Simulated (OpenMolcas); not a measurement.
**Mn³⁺ among point charges: CASSCF and CASPT2 levels and susceptibility**

Aim: the splitting of the states of Mn³⁺ in the field of 5 point charges, its lowest levels with spin-orbit coupling and its magnetic susceptibility.

Program: OpenMolcas 26.06. Level of theory: state-averaged CASSCF and CASPT2, spin-orbit coupling by RASSI with atomic mean-field integrals. These are calculated values, not measurements, unless marked.

## 1. What is computed

```
Species                           : Mn³⁺ (manganese, Z = 25, 22 electrons)
Basis                             : ANO-RCC-VDZP [5s4p2d1f], 34 functions
Scalar Hamiltonian                : DKH2, point nucleus
Inactive shells                   : 1s 2s 2p 3s 3p
Active space                      : 4 electrons in 5 orbitals (3d)
Some configurations of this space : 3d⁴
Orbitals                          : optimised for each spin and parity, averaged over all roots
```

Outer shells as boxes (Hund's rule):

3d4
```
3d [↑ ][↑ ][↑ ][↑ ][  ]
```

The ion sits among 5 point charges of -1.62 e arranged as a trigonal bipyramid (D3h), 1.92 Å from the ion, with the axial distance 1.690 Å.

Each step is its own input file, run in one work folder so that later steps find the files of earlier ones. Labels, J, g values, rates, χT and fits are worked out afterwards by a script from the matrices that RASSI stores.

## 2. GATEWAY and SEWARD: basis and integrals

Input file a.inp:

```
&GATEWAY
Coord
1

Mn 0.0 0.0 0.0
Basis=ANO-RCC-VDZP
Group=NoSym
NoMove
AngMom=0.0 0.0 0.0
AMFI
XField
5 Angstrom 0
1.920000 0.000000 0.000000 -1.620000
-0.960000 1.662769 0.000000 -1.620000
-0.960000 -1.662769 0.000000 -1.620000
0.000000 0.000000 1.689600 -1.620000
0.000000 0.000000 -1.689600 -1.620000
&SEWARD
```

Launch:

```
OMP_NUM_THREADS=1 MOLCAS_MEM=1689 MOLCAS_PROJECT=a pymolcas a.inp > a.log
```

Output:

```text
Basis set label: MN.ANO-RCC...5S4P2D1F.

      Electronic valence basis set:
      ------------------
      Associated Effective Charge  25.000000 au
      Associated Actual Charge     25.000000 au
      Nuclear Model: Point charge

      Shell  nPrim  nBasis  Cartesian Spherical Contaminant
         s      21       5        X
         p      15       4        X
         d      10       2                 X
         f       6       1                 X
                  Relativistic Douglas-Kroll-Hess integrals:
                    - DKH order of Hamiltonian: 2
                    - DKH order of Properties : 0
                  Atomic mean-field integrals
```

## 3. CASSCF: quintets, 5 roots

Input file a.inp:

```
&RASSCF
FileOrb=start.orb
Symmetry=1
Spin=5
nActEl=4 0 0
Inactive=9
Ras2=5
CIRoot=5 5 1
SDav=5
CIMx=300
Iter=120 100
PrWF=0.3
OrbListing=Nothing
MaxOrb=0
>>> COPY $Project.JobIph JOB001
```

start.orb holds the contracted functions of the basis, ordered by shell, or the orbitals of the step before.

Output (excerpt; [...] marks lines left out):

```text
[...]
      Number of active orbitals                  5
[...]
      Spin quantum number                      2.0
[...]
      Active orbitals                            5
[...]
      Number of CSFs                             5
      Number of root(s) required                 5
[...]
      Convergence after  8 iterations
[...]
      Natural orbitals and occupation numbers for root  1
      sym 1:   1.000000   1.000000   0.000000   1.000000   1.000000
      Natural orbitals and occupation numbers for root  2
      sym 1:   1.000000  -0.000000   1.000000   1.000000   1.000000
      Natural orbitals and occupation numbers for root  3
      sym 1:   1.000000   0.000000   1.000000   1.000000   1.000000
::    RASSCF root number  1 Total energy:  -1162.50193141
::    RASSCF root number  2 Total energy:  -1162.47446379
::    RASSCF root number  3 Total energy:  -1162.47446379
::    RASSCF root number  4 Total energy:  -1162.45869514
::    RASSCF root number  5 Total energy:  -1162.45869513
```

## 4. CASSCF: triplets, 45 roots

Input file a.inp:

```
&RASSCF
FileOrb=start.orb
Symmetry=1
Spin=3
nActEl=4 0 0
Inactive=9
Ras2=5
CIRoot=45 45 1
SDav=45
CIMx=300
Iter=120 100
PrWF=0.3
OrbListing=Nothing
MaxOrb=0
>>> COPY $Project.JobIph JOB002
```

Output (excerpt; [...] marks lines left out):

```text
[...]
      Number of active orbitals                  5
[...]
      Spin quantum number                      1.0
[...]
      Active orbitals                            5
[...]
      Number of CSFs                            45
      Number of root(s) required                45
[...]
      Convergence after  7 iterations
[...]
      Natural orbitals and occupation numbers for root  1
      sym 1:   0.999979   0.968055   0.063889   1.000021   0.968056
      Natural orbitals and occupation numbers for root  2
      sym 1:   1.000021   0.968056   0.063889   0.999979   0.968055
      Natural orbitals and occupation numbers for root  3
      sym 1:   1.091371   0.870137   0.076984   1.091371   0.870137
::    RASSCF root number  1 Total energy:  -1162.38954873
::    RASSCF root number  2 Total energy:  -1162.38954873
::    RASSCF root number  3 Total energy:  -1162.38636095
[...]
::    RASSCF root number 27 Total energy:  -1162.33269575
::    RASSCF root number 28 Total energy:  -1162.32803448
::    RASSCF root number 29 Total energy:  -1162.32004141
::    RASSCF root number 30 Total energy:  -1162.31998279
```

## 5. CASSCF: singlets, 50 roots

Input file a.inp:

```
&RASSCF
FileOrb=start.orb
Symmetry=1
Spin=1
nActEl=4 0 0
Inactive=9
Ras2=5
CIRoot=50 50 1
SDav=50
CIMx=300
Iter=120 100
PrWF=0.3
OrbListing=Nothing
MaxOrb=0
>>> COPY $Project.JobIph JOB003
```

Output (excerpt; [...] marks lines left out):

```text
[...]
      Number of active orbitals                  5
[...]
      Spin quantum number                      0.0
[...]
      Active orbitals                            5
[...]
      Number of CSFs                            50
      Number of root(s) required                50
[...]
      Convergence after  7 iterations
[...]
      Natural orbitals and occupation numbers for root  1
      sym 1:   1.000004   0.999995   0.000000   1.000004   0.999995
      Natural orbitals and occupation numbers for root  2
      sym 1:   1.000000   1.000000   0.000001   1.000000   1.000000
      Natural orbitals and occupation numbers for root  3
      sym 1:   1.127831   1.127831   0.074911   0.834713   0.834713
::    RASSCF root number  1 Total energy:  -1162.34434459
::    RASSCF root number  2 Total energy:  -1162.34434423
::    RASSCF root number  3 Total energy:  -1162.33132241
[...]
::    RASSCF root number 27 Total energy:  -1162.26354912
::    RASSCF root number 28 Total energy:  -1162.25833434
::    RASSCF root number 29 Total energy:  -1162.25750968
::    RASSCF root number 30 Total energy:  -1162.25750968
```

## 6. State interaction with spin-orbit coupling

Input file a.inp:

```
&RASSI
NrOfJobIphs=3 5 45 50
1 2 3 4 5
1 2 3 4 5 6 7 8 9 10 11 12 13 14 15 16 17 18 19 20 21 22 23 24 25 26 27
28 29 30 31 32 33 34 35 36 37 38 39 40 41 42 43 44 45
1 2 3 4 5 6 7 8 9 10 11 12 13 14 15 16 17 18 19 20 21 22 23 24 25 26 27
28 29 30 31 32 33 34 35 36 37 38 39 40 41 42 43 44 45 46 47 48 49 50
IphNames
JOB001
JOB002
JOB003
EJob
SpinOrbit
DIPRint=1.0
SOCoupling=1000.0
Subsets=2
Property=9
'ANGMOM' 1 'ANGMOM' 2 'ANGMOM' 3 'MLTPL  1' 1 'MLTPL  1' 2 'MLTPL  1' 3
'AMFI' 1 'AMFI' 2 'AMFI' 3
SOProperty=3
'ANGMOM' 1 'ANGMOM' 2 'ANGMOM' 3
```

Output (excerpt; [...] marks lines left out):

```text
SPIN-FREE ENERGIES:
  (Shifted by EMIN (a.u.) =      -1162.5019314135)
 SF State       Relative EMIN(au)   Rel lowest level(eV)    D:o, cm**(-1)      L_eff
     1             0.0000000000        0.0000000000              0.0000         2.0
     2             0.0274676223        0.7474320803           6028.4463         2.0
     3             0.0274676232        0.7474321045           6028.4465         2.0
     4             0.0432362764        1.1765190168           9489.2658         2.0
     5             0.0432362789        1.1765190847           9489.2664         2.0
     6             0.1123826863        3.0580886835          24665.1486         4.8
     7             0.1123826863        3.0580886835          24665.1486         4.8
     8             0.1155704594        3.1448324091          25364.7840         4.7
     9             0.1156321258        3.1465104383          25378.3182         4.7
    10             0.1252683097        3.4087243599          27493.2161         4.3
[...]
Eigenvalues of complex Hamiltonian:
   -----------------------------------
  (Shifted by EMIN (a.u.) =      -1162.5019314135)
 SO State       Relative EMIN(au)   Rel lowest level(eV)    D:o, cm**(-1)     J-value
     1            -0.0002266857        0.0000000000              0.0000         2.8
     2            -0.0001957412        0.0008420414              6.7915         2.7
     3            -0.0001957412        0.0008420416              6.7915         2.7
     4            -0.0001030908        0.0033631876             27.1259         2.3
     5            -0.0001030908        0.0033631876             27.1259         2.3
     6             0.0265708432        0.7291979092           5881.3778         2.3
     7             0.0265708432        0.7291979091           5881.3778         2.3
     8             0.0269142891        0.7385435482           5956.7554         2.6
     9             0.0270059986        0.7410390900           5976.8833         2.8
    10             0.0273677157        0.7508819149           6056.2711         2.8
    11             0.0273677166        0.7508819387           6056.2713         2.8
[...]
```

Time for these steps: 26 s (1 thread of Arm Neoverse V1, shared host).

Spin-free states, with their symmetry labels:

| state | degeneracy | E (cm-1) | free-ion L (%) |
| --- | --- | --- | --- |
| 5A1 | 1 | 0 | D (100) |
| 5E | 2 | 6028 | D (100) |
| 5E | 2 | 9489 | D (100) |
| 3E | 2 | 24665 | H (83) |
| 3A2 | 1 | 25365 | H (82) |
| 3A1 | 1 | 25378 | H (82) |
| 3E | 2 | 27493 | H (62) |
| 3A2 | 1 | 27927 | P (55) |
| 3E | 2 | 29031 | H (100) |
| 3E | 2 | 29592 | P (60) |
| 3A2 | 1 | 30779 | H (82) |
| 3E | 2 | 30782 | H (45) |
| 3A1 | 1 | 31177 | G (86) |
| 3E | 2 | 31567 | F (53) |
| 3E | 2 | 32161 | F (84) |
| 3A1 | 1 | 32553 | F (59) |
| 3A2 | 1 | 32557 | F (59) |
| singlet | 2 | 34586 | I (100) |
| 3E | 2 | 34796 | G (42) |
| 3E | 2 | 37113 | G (78) |
| 3E | 2 | 37143 | G (82) |
| 1A1 | 1 | 37444 | I (59) |
| 1E | 2 | 38111 | I (60) |
| 3A2 | 1 | 38166 | F (43) |

With spin-orbit coupling:

```tsv
E (cm-1)	Degeneracy	Label	2S+1	g
0.0	1	A1	5	
6.8	2	E	5	0.00 0.00 4.00
27.1	2	E	5	0.00 0.00 8.01
5881	2	E	5	0.00 0.00 6.00
5957	1	A2	5	
5977	1	A1	5	
6056	2	E	5	0.00 0.00 2.00
6147	2	E	5	0.00 0.00 6.00
6240	2		5	0.00 0.00 10.00
9149	2		5	0.00 0.00 4.01
9349	2	E	5	
9539	2	E	5	0.00 0.00 4.00
9720	2		5	0.00 0.00 8.00
9893	2	E	5	0.00 0.00 12.00
24634	1	A2	3	
24634	1	A1	3	
24656	2	E	3	0.00 0.00 8.01
24714	2	E	3	0.00 0.00 11.97
25351	2	E	3	0.00 0.00 1.94
25392	1	A1	3	
25405	1	A2	3	
25455	2	E	3	0.00 0.00 9.91
27484	2	E	3	0.00 0.00 4.00
27486	2	E	3	0.00 0.00 0.02
```

The table of states holds 24 of 66 computed; the rest, higher up, is left out. Labels of spin-orbit levels are those of the rotation subgroup (D3 for D3h). Principal g values are given for doublets only; a zero marks a field direction without first-order Zeeman splitting.

Powder χT (cm³ K/mol): 1.10 at 2 K, 2.04 at 5 K, 2.44 at 10 K, 2.65 at 20 K, 2.78 at 50 K, 2.81 at 100 K, 2.83 at 150 K, 2.84 at 200 K, 2.85 at 250 K, 2.86 at 300 K.

[end of part 1 of 2]
